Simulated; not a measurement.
# ScB2N3: from a guess to a relaxed structure, part 2 of 3

The task: take a trial cell of ScB2N3 to zero force and stress.

DFT PBE, scalar-relativistic, plane waves, PAW.

### Step 4. A loose first relaxation

input.yaml

```yaml
crystal:
  lattice:
    - [4.70790584, 0.0, 0.0]
    - [-2.35395292, 4.07716605, 0.0]
    - [0.0, 0.0, 3.62273009]
  atoms:
    - { symbol: Sc, position: [0.0, 0.0, 0.0] }
    - { symbol: B, position: [0.66666667, 0.33333333, 0.0] }
    - { symbol: B, position: [0.33333333, 0.66666667, 0.0] }
    - { symbol: "N", position: [0.0, 0.5, 0.5] }
    - { symbol: "N", position: [0.5, 0.5, 0.5] }
    - { symbol: "N", position: [0.5, 0.0, 0.5] }
basis:
  ecutwfc: 420
kpoints:
  mp_grid: { grid: [6, 6, 6] }
hamiltonian:
  xc: pbe
scf:
  occupations: { method: gaussian, width: 0.1 }
  lower_state_search: "off"
output:
  forces: true
  stress: true
  eigenvalues: true
relax:
  adjacent_minimum: "off"
  f_tol: 0.04
  max_steps: 70
  cell: { stress_tol: 0.4 }
```

Launch:

```
> dft run input.yaml --threads 1 --pin off --max-ram 2560MiB --backend cpu --events-out ev --progress --plain --runs-dir out
```

The log of the run:

```text
Warning: RAYON_NUM_THREADS=1 ignored (pool sized by the plan → 1); use --threads N
Engine: dft, aarch64-unknown-linux-gnu
Pseudopotentials: kind: paw
Pseudopotential: Sc, paw, valence charge 11, recommended cutoff 420 eV (normal), Sc.paw
Pseudopotential: B, paw, valence charge 3, recommended cutoff 420 eV (normal), B.paw
Pseudopotential: N, paw, valence charge 5, recommended cutoff 420 eV (normal), N.paw
Functional definition: PBE
  parameter kappa = 0.804
  parameter beta = 0.06672455060314922
  exchange = pbe_x(kappa = kappa, mu = beta*pi^2/3)
  correlation = pbe_c(beta = beta)
Crystal: 6 atoms, lattice volume = 69.538 Å³
Basis set: ecut = 420 eV, 1327 PW (Γ), exchange–correlation on 64×64×50 points (8 copies of the dense FFT grid, shifted against one another)
Bands: 22, of which v1, the nominal top of the filled ones, is band 16 counted from 1 (15 counted from 0)
Symmetry: 24 space group operations
Space group: P6/mmm (ITA 191), of the structure as read, at distance tolerance 4.1e-5 Å
k-points: 28 of 216
Non-local potential: Sc, projectors of the file, l = 0: 3, l = 1: 2, l = 2: 3, l = 3: 1
Non-local potential: B, projectors of the file, l = 0: 2, l = 1: 2, l = 2: 1
Non-local potential: N, projectors of the file, l = 0: 2, l = 1: 2, l = 2: 1
PAW form: soft (Blöchl's): semilocal exchange-correlation on the pseudo side does not see the compensation charge
PAW one-centre angular grid: Sc, 590 points (default); XC on 64 Gauss nodes
PAW one-centre angular grid: B, 110 points (default); XC on 64 Gauss nodes
PAW one-centre angular grid: N, 110 points (default); XC on 64 Gauss nodes
Initial density: superposition of atomic densities (neutral atoms: chi_scale 0, normalization atom), corrected by the library's trained network
Initial wavefunctions: pseudopotential atomic-orbital guess
Functional: x = pbe(κ = 0.804, μ = 0.2195149727645171), c = pbe(β = 0.06672455060314922)
SCF iter   1: F=—  HF=-3586.587463 eV  |F-HF|=—  |Δ(HF+E_count)|=         —  Δρ=6.12e-3  dr2=3.85e-2  ethr=1.77e-3  ⟨swp⟩=4.0  Hψ=2260  notcnv=0
preconditioner: auto → Resta (q_TF=auto, 2.397 Å⁻¹)  ε∞=9.6  [insulator: Δε(μ)=0.122 eV  Ē_g=7.423 eV  σ=0.100 eV  W_gap=0.61  n_scr=20 (ndim 8)  ℏωp=21.8 eV  f_vac=0.000  D(μ)=2.08/eV (n_scr^D=20)  ε∞_Penn≈9.6]
SCF iter   2: F=—  HF=-3586.581813 eV  |F-HF|=—  |Δ(HF+E_count)|=   5.65e-3  Δρ=3.15e-3  dr2=9.53e-3  ethr=1.20e-4  ⟨swp⟩=1.0  Hψ=840  notcnv=0
SCF iter   3: F=—  HF=-3586.580586 eV  |F-HF|=—  |Δ(HF+E_count)|=   1.23e-3  Δρ=7.22e-4  dr2=5.88e-4  ethr=2.98e-5  ⟨swp⟩=2.2  Hψ=729  notcnv=0
SCF iter   4: F=—  HF=-3586.580516 eV  |F-HF|=—  |Δ(HF+E_count)|=   7.00e-5  Δρ=1.93e-4  dr2=2.75e-5  ethr=1.84e-6  ⟨swp⟩=2.3  Hψ=860  notcnv=0
SCF iter   5: F=—  HF=-3586.580523 eV  |F-HF|=—  |Δ(HF+E_count)|=   6.84e-6  Δρ=3.59e-5  dr2=1.02e-6  ethr=8.59e-8  ⟨swp⟩=2.3  Hψ=1015  notcnv=0
SCF iter   6: F=-3586.580523 eV  HF=-3586.580523 eV  |F-HF|=1.29e-8  |Δ(HF+E_count)|=   2.51e-7  Δρ=9.49e-6  dr2=8.33e-8  ethr=3.13e-10  ⟨swp⟩=6.7  Hψ=2611  notcnv=0
SCF 1 converged in 6 iterations: F = -3586.580523 eV  dr2 = 8.33e-8
relax step   1: F+E_penalty+E_count = -3586.58052326 eV  Δ(F+E_penalty+E_count) = +0.000e0 eV  max|allowed force component| = 1.172e-16 eV/Å  Δτ_max = 0.0000 Å  P = -25.346 GPa  Ω = 69.538 Å³  (6 SCF iters, dr2 threshold 1.00e-7 eV, accepted)
Crystal: 6 atoms, lattice volume = 63.600 Å³
Basis set: ecut = 420 eV, 1277 PW (Γ), exchange–correlation on 64×64×50 points (8 copies of the dense FFT grid, shifted against one another)
Initial density: handed on by an earlier stage of this run
Initial wavefunctions: those handed on with the density
iter 1 solved again at ethr=7.06e-4 eV; its pass at ethr=3.10e-3 eV (dr2=2.26e-1 eV) is discarded
SCF iter   1: F=—  HF=-3587.734494 eV  |F-HF|=—  |Δ(HF+E_count)|=         —  Δρ=1.22e-2  dr2=2.27e-1  ethr=7.06e-4  ⟨swp⟩=1.1  Hψ=3713  notcnv=0
preconditioner: auto → Kerker (q_TF=auto, 2.433 Å⁻¹)  [metal: Δε(μ)=0.032 eV  Ē_g=7.854 eV  σ=0.100 eV  W_gap=0.18  n_scr=20 (ndim 8)  ℏωp=22.8 eV  f_vac=0.000  D(μ)=2.68/eV (n_scr^D=26)]
SCF iter   2: F=—  HF=-3587.713341 eV  |F-HF|=—  |Δ(HF+E_count)|=   2.12e-2  Δρ=5.80e-3  dr2=5.56e-2  ethr=7.06e-4  ⟨swp⟩=2.1  Hψ=805  notcnv=0
SCF iter   3: F=—  HF=-3587.705751 eV  |F-HF|=—  |Δ(HF+E_count)|=   7.59e-3  Δρ=9.96e-4  dr2=1.18e-3  ethr=1.74e-4  ⟨swp⟩=1.9  Hψ=680  notcnv=0
SCF iter   4: F=—  HF=-3587.705631 eV  |F-HF|=—  |Δ(HF+E_count)|=   1.20e-4  Δρ=2.30e-4  dr2=3.45e-5  ethr=3.69e-6  ⟨swp⟩=2.3  Hψ=809  notcnv=0
SCF iter   5: F=—  HF=-3587.705576 eV  |F-HF|=—  |Δ(HF+E_count)|=   5.49e-5  Δρ=5.92e-5  dr2=3.18e-6  ethr=1.08e-7  ⟨swp⟩=2.2  Hψ=883  notcnv=0
SCF iter   6: F=-3587.705576 eV  HF=-3587.705576 eV  |F-HF|=3.78e-8  |Δ(HF+E_count)|=   2.40e-7  Δρ=1.53e-5  dr2=2.29e-7  ethr=1.87e-9  ⟨swp⟩=5.3  Hψ=2695  notcnv=0
SCF 2 converged in 6 iterations: F = -3587.705576 eV  dr2 = 2.29e-7
relax step   2: F+E_penalty+E_count = -3587.70557597 eV  Δ(F+E_penalty+E_count) = -1.125e0 eV  max|allowed force component| = 5.798e-16 eV/Å  Δτ_max = 0.0000 Å  P = -21.503 GPa  Ω = 63.600 Å³  energy of the carried Pulay correction = +1.692e-2 eV  (6 SCF iters, dr2 threshold 6.00e-7 eV, accepted)
Crystal: 6 atoms, lattice volume = 59.240 Å³
Basis set: ecut = 420 eV, 1169 PW (Γ), exchange–correlation on 64×64×50 points (8 copies of the dense FFT grid, shifted against one another)
iter 1 solved again at ethr=6.19e-4 eV; its pass at ethr=3.10e-3 eV (dr2=1.98e-1 eV) is discarded
SCF iter   1: F=—  HF=-3588.689879 eV  |F-HF|=—  |Δ(HF+E_count)|=         —  Δρ=1.27e-2  dr2=2.01e-1  ethr=6.19e-4  ⟨swp⟩=1.0  Hψ=3742  notcnv=0
preconditioner: auto → none  [metal: Δε(μ)=0.064 eV  Ē_g=8.301 eV  σ=0.100 eV  W_gap=0.34  n_scr=8 (ndim 8)  ℏωp=23.6 eV  f_vac=0.000  D(μ)=2.71/eV (n_scr^D=26)]
SCF iter   2: F=—  HF=-3588.658979 eV  |F-HF|=—  |Δ(HF+E_count)|=   3.09e-2  Δρ=4.49e-3  dr2=1.68e-2  ethr=6.19e-4  ⟨swp⟩=2.1  Hψ=1040  notcnv=0  defer=1
SCF iter   3: F=—  HF=-3588.656270 eV  |F-HF|=—  |Δ(HF+E_count)|=   2.71e-3  Δρ=1.77e-3  dr2=2.60e-3  ethr=5.24e-5  ⟨swp⟩=1.9  Hψ=853  notcnv=0  defer=1
SCF iter   4: F=—  HF=-3588.656027 eV  |F-HF|=—  |Δ(HF+E_count)|=   2.43e-4  Δρ=6.76e-4  dr2=3.34e-4  ethr=8.13e-6  ⟨swp⟩=1.5  Hψ=654  notcnv=0  defer=2
SCF iter   5: F=—  HF=-3588.656001 eV  |F-HF|=—  |Δ(HF+E_count)|=   2.64e-5  Δρ=1.21e-4  dr2=8.90e-6  ethr=1.04e-6  ⟨swp⟩=1.6  Hψ=632  notcnv=0  defer=2
SCF iter   6: F=-3588.656001 eV  HF=-3588.656001 eV  |F-HF|=1.46e-8  |Δ(HF+E_count)|=   3.87e-7  Δρ=1.09e-5  dr2=3.36e-8  ethr=1.87e-9  ⟨swp⟩=4.1  Hψ=2712  notcnv=0
SCF 3 converged in 6 iterations: F = -3588.656001 eV  dr2 = 3.36e-8
relax step   3: F+E_penalty+E_count = -3588.65600144 eV  Δ(F+E_penalty+E_count) = -9.504e-1 eV  max|allowed force component| = 4.441e-16 eV/Å  Δτ_max = 0.0000 Å  P = -17.753 GPa  Ω = 59.240 Å³  energy of the carried Pulay correction = +3.036e-2 eV  (6 SCF iters, dr2 threshold 6.00e-7 eV, accepted)
[... from here on, the SCF cycles and remarks between the steps are left out ...]
relax step   4: F+E_penalty+E_count = -3589.65526168 eV  Δ(F+E_penalty+E_count) = -9.993e-1 eV  max|allowed force component| = 2.961e-16 eV/Å  Δτ_max = 0.0000 Å  P = -14.746 GPa  Ω = 55.796 Å³  energy of the carried Pulay correction = +4.165e-2 eV  (6 SCF iters, dr2 threshold 6.00e-7 eV, accepted)
relax step   5: F+E_penalty+E_count = -3590.93868821 eV  Δ(F+E_penalty+E_count) = -1.283e0 eV  max|allowed force component| = 2.220e-16 eV/Å  Δτ_max = 0.0000 Å  P = -15.025 GPa  Ω = 52.932 Å³  energy of the carried Pulay correction = +5.154e-2 eV  (6 SCF iters, dr2 threshold 6.00e-7 eV, accepted)
relax step   6: F+E_penalty+E_count = -3592.40683066 eV  Δ(F+E_penalty+E_count) = -1.468e0 eV  max|allowed force component| = 7.401e-17 eV/Å  Δτ_max = 0.0000 Å  P = -12.982 GPa  Ω = 50.401 Å³  energy of the carried Pulay correction = +6.067e-2 eV  (7 SCF iters, dr2 threshold 6.00e-7 eV, accepted)
relax step   7: F+E_penalty+E_count = -3593.47106301 eV  Δ(F+E_penalty+E_count) = -1.064e0 eV  max|allowed force component| = 7.401e-17 eV/Å  Δτ_max = 0.0000 Å  P = -5.150 GPa  Ω = 47.719 Å³  energy of the carried Pulay correction = +7.077e-2 eV  (8 SCF iters, dr2 threshold 6.00e-7 eV, accepted)
relax step   8: F+E_penalty+E_count = -3593.96537991 eV  Δ(F+E_penalty+E_count) = -4.943e-1 eV  max|allowed force component| = 1.203e-16 eV/Å  Δτ_max = 0.0000 Å  P = +4.369 GPa  Ω = 45.694 Å³  energy of the carried Pulay correction = +7.872e-2 eV  (7 SCF iters, dr2 threshold 6.00e-7 eV, accepted)
relax step   9: F+E_penalty+E_count = -3593.97086015 eV  Δ(F+E_penalty+E_count) = -5.480e-3 eV  max|allowed force component| = 1.388e-17 eV/Å  Δτ_max = 0.0000 Å  P = -1.221 GPa  Ω = 46.835 Å³  energy of the carried Pulay correction = +7.424e-2 eV  (6 SCF iters, dr2 threshold 6.00e-7 eV, accepted)
relax step  10: F+E_penalty+E_count = -3593.97329094 eV  Δ(F+E_penalty+E_count) = -2.431e-3 eV  max|allowed force component| = 3.932e-17 eV/Å  Δτ_max = 0.0000 Å  P = -0.221 GPa  Ω = 46.617 Å³  energy of the carried Pulay correction = +7.509e-2 eV  (6 SCF iters, dr2 threshold 6.00e-7 eV, accepted)
relax step  11: F+E_penalty+E_count = -3593.97383508 eV  Δ(F+E_penalty+E_count) = -5.441e-4 eV  max|allowed force component| = 7.247e-17 eV/Å  Δτ_max = 0.0000 Å  P = +0.041 GPa  Ω = 46.564 Å³  energy of the carried Pulay correction = +7.530e-2 eV  (6 SCF iters, dr2 threshold 6.00e-7 eV, accepted)
relax step  12: F+E_penalty+E_count = -3593.96316105 eV  Δ(F+E_penalty+E_count) = +1.067e-2 eV  max|allowed force component| = 6.476e-17 eV/Å  Δτ_max = 0.0000 Å  P = -0.317 GPa  Ω = 46.564 Å³  stress off target by 4.54e-1 GPa  SCF on the basis re-selected at this cell (its energy is not comparable with the rows above)  (6 SCF iters)
relax step  13: F+E_penalty+E_count = -3593.96349335 eV  Δ(F+E_penalty+E_count) = -3.323e-4 eV  max|allowed force component| = 4.626e-17 eV/Å  Δτ_max = 0.0000 Å  P = -0.005 GPa  Ω = 46.499 Å³  energy of the carried Pulay correction = +2.631e-4 eV  (6 SCF iters, dr2 threshold 5.14e-7 eV, accepted)
iter 1 solved again at ethr=8.05e-9 eV; its pass at ethr=3.10e-3 eV (dr2=2.57e-6 eV) is discarded
SCF iter   1: F=—  HF=-3593.963213 eV  |F-HF|=—  |Δ(HF+E_count)|=         —  Δρ=1.03e-5  dr2=1.77e-8  ethr=8.05e-9  ⟨swp⟩=3.2  Hψ=4259  notcnv=0
preconditioner: auto → none  [metal: Δε(μ)=0.013 eV  Ē_g=14.040 eV  σ=0.100 eV  W_gap=0.08  n_scr=6 (ndim 8)  ℏωp=29.7 eV  f_vac=0.000  D(μ)=3.56/eV (n_scr^D=32)]
iter 2 did not close the SCF: its close was put off for the readings that it lacked (scf_convergence_deferred on its scf_iter line)
SCF iter   2: F=-3593.963241 eV  HF=-3593.963241 eV  |F-HF|=3.03e-9  |Δ(HF+E_count)|=   2.84e-5  Δρ=4.49e-6  dr2=1.89e-9  ethr=5.53e-11  ⟨swp⟩=2.0  Hψ=1069  notcnv=0
iter 3 did not close the SCF: its close was put off for the readings that it lacked (scf_convergence_deferred on its scf_iter line)
SCF iter   3: F=-3593.963241 eV  HF=-3593.963241 eV  |F-HF|=1.86e-10  |Δ(HF+E_count)|=   3.84e-9  Δρ=1.18e-6  dr2=1.48e-10  ethr=5.89e-12  ⟨swp⟩=2.8  Hψ=1053  notcnv=0
iter 4 did not close the SCF: its close was put off for the readings that it lacked (scf_convergence_deferred on its scf_iter line)
SCF iter   4: F=-3593.963241 eV  HF=-3593.963241 eV  |F-HF|=3.50e-11  |Δ(HF+E_count)|=  2.34e-10  Δρ=3.08e-7  dr2=5.64e-11  ethr=1.00e-12  ⟨swp⟩=2.0  Hψ=899  notcnv=0
iter 5 did not close the SCF: its close was put off for the readings that it lacked (scf_convergence_deferred on its scf_iter line)
SCF iter   5: F=-3593.963241 eV  HF=-3593.963241 eV  |F-HF|=0.00e0  |Δ(HF+E_count)|=  7.28e-12  Δρ=6.61e-8  dr2=9.09e-13  ethr=1.00e-12  ⟨swp⟩=1.0  Hψ=616  notcnv=0
SCF iter   6: F=-3593.963241 eV  HF=-3593.963241 eV  |F-HF|=9.09e-13  |Δ(HF+E_count)|=    0.00e0  Δρ=1.20e-8  dr2=1.10e-13  ethr=1.00e-12  ⟨swp⟩=1.0  Hψ=1344  notcnv=0
SCF 14 converged in 6 iterations: F = -3593.963241 eV  dr2 = 1.10e-13
relax step  14: F+E_penalty+E_count = -3593.96324121 eV  Δ(F+E_penalty+E_count) = +2.521e-4 eV  max|allowed force component| = 3.932e-17 eV/Å  Δτ_max = 0.0000 Å  P = -0.012 GPa  Ω = 46.499 Å³  stress off target by 1.26e-2 GPa  SCF on the basis re-selected at this cell (its energy is not comparable with the rows above)  (6 SCF iters)
basis re-selected at this cell: Δ(F+E_penalty+E_count) = +2.521e-4 eV, ΔP = -0.007 GPa vs the last step (what re-selecting the basis moved, of the pressure what is left beyond the Pulay correction that the steps carried, after the strain that the cell walked since its last selection, with what the two solves' SCF thresholds leave and, on support functions, any second-order correction that the steps lacked; it is no measure of the basis error at this ecutwfc). This SCF's stress stands 1.26e-2 GPa from its target on what of the cell is left free (relax.cell.stress_tol is 4.00e-1 GPa) and its largest allowed force component is 3.93e-17 eV/Å (relax.f_tol is 4.00e-2 eV/Å): within both
SCF converged after 6 iterations
Free energy (F): -3593.963241 eV
Harris-Foulkes:  -3593.963241 eV  (|F-HF|=9.09e-13)
Internal energy: -3593.945440 eV  (E = F + TS)
E sigma→0 (E₀):  -3593.954340 eV
Entropy (-TS):   -0.017802 eV (-2.967 meV/atom)
Fermi energy:    13.624861 eV
--- Per-component energies (eV) ---
  E_band       = -17.208033
  E_kinetic    = 746.515385
  E_local      = -1053.858204  (includes V_loc(G=0)·N_el)
  E_nonlocal   = 246.353793
  E_hartree    = 328.624314
  E_xc         = -349.311694
  E_vxc        = -435.690846  (∫ρ·V_xc dr)
  E_paw        = -1492.981233  (= ΣΔE_a)
  E_vpaw       = -177.777072  (= ΣTr[D̂ρ^β])
  E_aug_tail   = 0.000287  (compensation charges beyond the density's cutoff)
  E_ewald      = -2019.288088
  E_smearing   = -0.017802  (= −TS)
  E_closure    = 0.000000  (closes the sum)
  Σ components = -3593.963241   (vs F -3593.963241, Δ=0.00e0)
--- Forces (eV/Å), atoms counted from 1 ---
  atom   1  Sc     0.00000000     0.00000000     0.00000000
  atom   2  B     -0.00000000    -0.00000000     0.00000000
  atom   3  B      0.00000000     0.00000000     0.00000000
  atom   4  N     -0.00000000    -0.00000000     0.00000000
  atom   5  N      0.00000000     0.00000000     0.00000000
  atom   6  N      0.00000000     0.00000000     0.00000000
  max |Σ_I F_I| component: 1.39e-17 eV/Å
--- Stress (GPa, compression-positive) ---
       -0.012049       0.000000       0.000000
       -0.000000      -0.012049       0.000000
        0.000000       0.000000      -0.012591
  P = ⅓ Tr σ = -0.0122 GPa (-0.122 kbar)
--- Band table (eV; the first three rows and the last of 28) ---
  k-point 0: bands = ["-36.5263", "-15.1259", "-15.1259", "-13.7690", "-6.2703", "-2.0743", "-2.0743", "1.5137", "6.1638", "6.1638", "10.9438", "11.8568", "12.6358", "12.6358", "13.3368", "14.2116", "14.2116", "15.2223", "15.2223", "17.0415", "17.9797", "17.9797"]
  k-point 1: bands = ["-36.3999", "-15.0291", "-15.0291", "-14.4810", "-5.7496", "-1.5518", "-1.5518", "1.9230", "6.5848", "6.5848", "8.2195", "11.5806", "11.5806", "12.8016", "12.8016", "13.5898", "13.5928", "15.7955", "15.7955", "16.7465", "17.0484", "17.0484"]
  k-point 2: bands = ["-36.1358", "-15.7830", "-14.8296", "-14.8296", "-4.3533", "-0.1076", "-0.1076", "2.9573", "4.2205", "7.5476", "7.5476", "7.7510", "7.7510", "13.0319", "13.1253", "13.1253", "14.1429", "16.1253", "16.1253", "16.4118", "16.4118", "17.0520"]
  k-point 27: bands = ["-35.9972", "-16.3827", "-14.7361", "-14.7361", "-1.9073", "-1.9073", "1.0119", "3.6205", "3.6205", "5.4681", "7.9965", "7.9965", "10.4147", "11.6712", "11.6712", "13.0861", "13.4445", "13.4445", "14.7230", "14.7230", "16.3915", "17.0618"]
--- Relaxed structure (12 steps of the walk, 12 accepted, 2 SCFs on fresh bases) ---
  F+E_penalty+E_count = -3593.96324121 eV   max|allowed force component| = 3.932e-17 eV/Å   (the final SCF, on the basis selected at the relaxed cell)
  cell:  # Å, volume = 46.4993 Å³
    - [4.735307398978198, 0.0, 0.0]
    - [-2.367653699489099, 4.1008965022435335, 0.0]
    - [0.0, 0.0, 2.394523625164872]
  atoms:
    - { symbol: Sc, position: [5.775666811699759e-35, 7.68420944168965e-35, 0.0] }
    - { symbol: B, position: [0.6666666666666666, 0.3333333333333333, 0.0] }
    - { symbol: B, position: [0.3333333333333333, 0.6666666666666666, 0.0] }
    - { symbol: N, position: [-5.551115123125783e-17, 0.5, 0.5] }
    - { symbol: N, position: [0.5, 0.5, 0.5] }
    - { symbol: N, position: [0.5000000000000001, -4.567881172914766e-35, 0.5] }
```

Run time: 75 s. Hardware: 1 thread of Arm Neoverse N1, shared host; peak memory 0.35 GiB.

Step by step:

| step | energy from step 1 (eV/cell) | largest force component (eV/Å) | pressure (GPa) | volume (Å³) |
| --- | --- | --- | --- | --- |
| 1 | 0.0000 | 0.0000 | -25.35 | 69.54 |
| 2 | -1.1251 | 0.0000 | -21.50 | 63.60 |
| 3 | -2.0755 | 0.0000 | -17.75 | 59.24 |
| 4 | -3.0747 | 0.0000 | -14.75 | 55.80 |
| 5 | -4.3582 | 0.0000 | -15.02 | 52.93 |
| 6 | -5.8263 | 0.0000 | -12.98 | 50.40 |
| 7 | -6.8905 | 0.0000 | -5.15 | 47.72 |
| 8 | -7.3849 | 0.0000 | 4.37 | 45.69 |
| 9 | -7.3903 | 0.0000 | -1.22 | 46.84 |
| 10 | -7.3928 | 0.0000 | -0.22 | 46.62 |
| 11 | -7.3933 | 0.0000 | 0.04 | 46.56 |
| 12 | -7.3826 | 0.0000 | -0.32 | 46.56 |
| 13 | -7.3830 | 0.0000 | -0.01 | 46.50 |
| 14 | -7.3827 | 0.0000 | -0.01 | 46.50 |

Step 1 is the start. Steps 12, 14 each repeat the geometry before them on a plane-wave basis chosen anew, so the energy can jump there without any move.

|  | before | after | change |
| --- | --- | --- | --- |
| a (Å) | 4.708 | 4.735 | +0.6 % |
| b (Å) | 4.708 | 4.735 | +0.6 % |
| c (Å) | 3.623 | 2.395 | -33.9 % |
| volume (Å³/atom) | 11.59 | 7.75 | -33.1 % |
| shortest distance (Å) | 2.265 | 1.817 | -19.8 % |
| space group (0.01 Å) | P6/mmm | P6/mmm | same |

The run keeps the 24 symmetry operations of the start, so it could not have lowered the symmetry.

### Step 5. Spin check on a coarse mesh

input.yaml

```yaml
crystal:
  lattice:
    - [4.735307399, 0.0, 0.0]
    - [-2.3676536995, 4.1008965022, 0.0]
    - [0.0, 0.0, 2.3945236252]
  atoms:
    - { symbol: Sc, position: [0.0, 0.0, 0.0] }
    - { symbol: B, position: [0.6666666667, 0.3333333333, 0.0] }
    - { symbol: B, position: [0.3333333333, 0.6666666667, 0.0] }
    - { symbol: "N", position: [0.0, 0.5, 0.5], spin: 1.0 }
    - { symbol: "N", position: [0.5, 0.5, 0.5], spin: 1.0 }
    - { symbol: "N", position: [0.5, 0.0, 0.5], spin: 1.0 }
basis:
  ecutwfc: 420
kpoints:
  mp_grid: { grid: [6, 6, 8] }
hamiltonian:
  xc: pbe
scf:
  occupations: { method: gaussian, width: 0.1 }
  lower_state_search: "off"
output:
  forces: true
  stress: true
  eigenvalues: true
  populations: true
magnetization:
  spin_polarized: true
```

Launch:

```
> dft run input.yaml --threads 1 --pin off --max-ram 2560MiB --backend cpu --events-out ev --progress --plain --runs-dir out
```

The log of the run, cut to the lines that bear on the results:

```text
[...]
SCF converged after 24 iterations
Magnetization: 0.1562 μB (16.0781 up, 15.9219 down)
Absolute magnetization: 0.1682 μB (∫|ρ↑−ρ↓|, with the PAW one-centre terms)
Spin contamination: 0.0248 ħ² per cell (⟨S²⟩ above its minimum at these occupations)
[...]
        0.000000       0.000000       3.871467
  P = ⅓ Tr σ = 0.3153 GPa (3.153 kbar)
--- Band table (eV; the first three rows and the last of 70) ---
[... band rows left out ...]
[...]
--- Löwdin populations: 6 sites ---
  site symbol       q [e]    m [muB]
     0     Sc     10.1062     0.1423
     1      B      2.7381     0.0037
     2      B      2.7381     0.0037
     3      N      5.4278     0.0018
     4      N      5.4278     0.0018
     5      N      5.4278     0.0018
  spilling = 0.004193 (of n_electrons = 32.000000)
```

Wall time 23 s (1 thread of Arm Neoverse N1, shared host); peak memory 0.35 GiB.

Per atom:

| atom | moment in the atom's sphere (μB) | Löwdin electrons |
| --- | --- | --- |
| Sc1 | 0.10 | 10.11 |
| B2 | 0.00 | 2.74 |
| B3 | 0.00 | 2.74 |
| N4 | 0.00 | 5.43 |
| N5 | 0.00 | 5.43 |
| N6 | 0.00 | 5.43 |

The same cell is solved with trial moments on N. The largest site moment that stays is 0.10 μB and the cell's total 0.16 μB. The workflow keeps spin only above 0.25 μB on a site, so the next run goes without spin.

(Continued in part 3 of 3.)
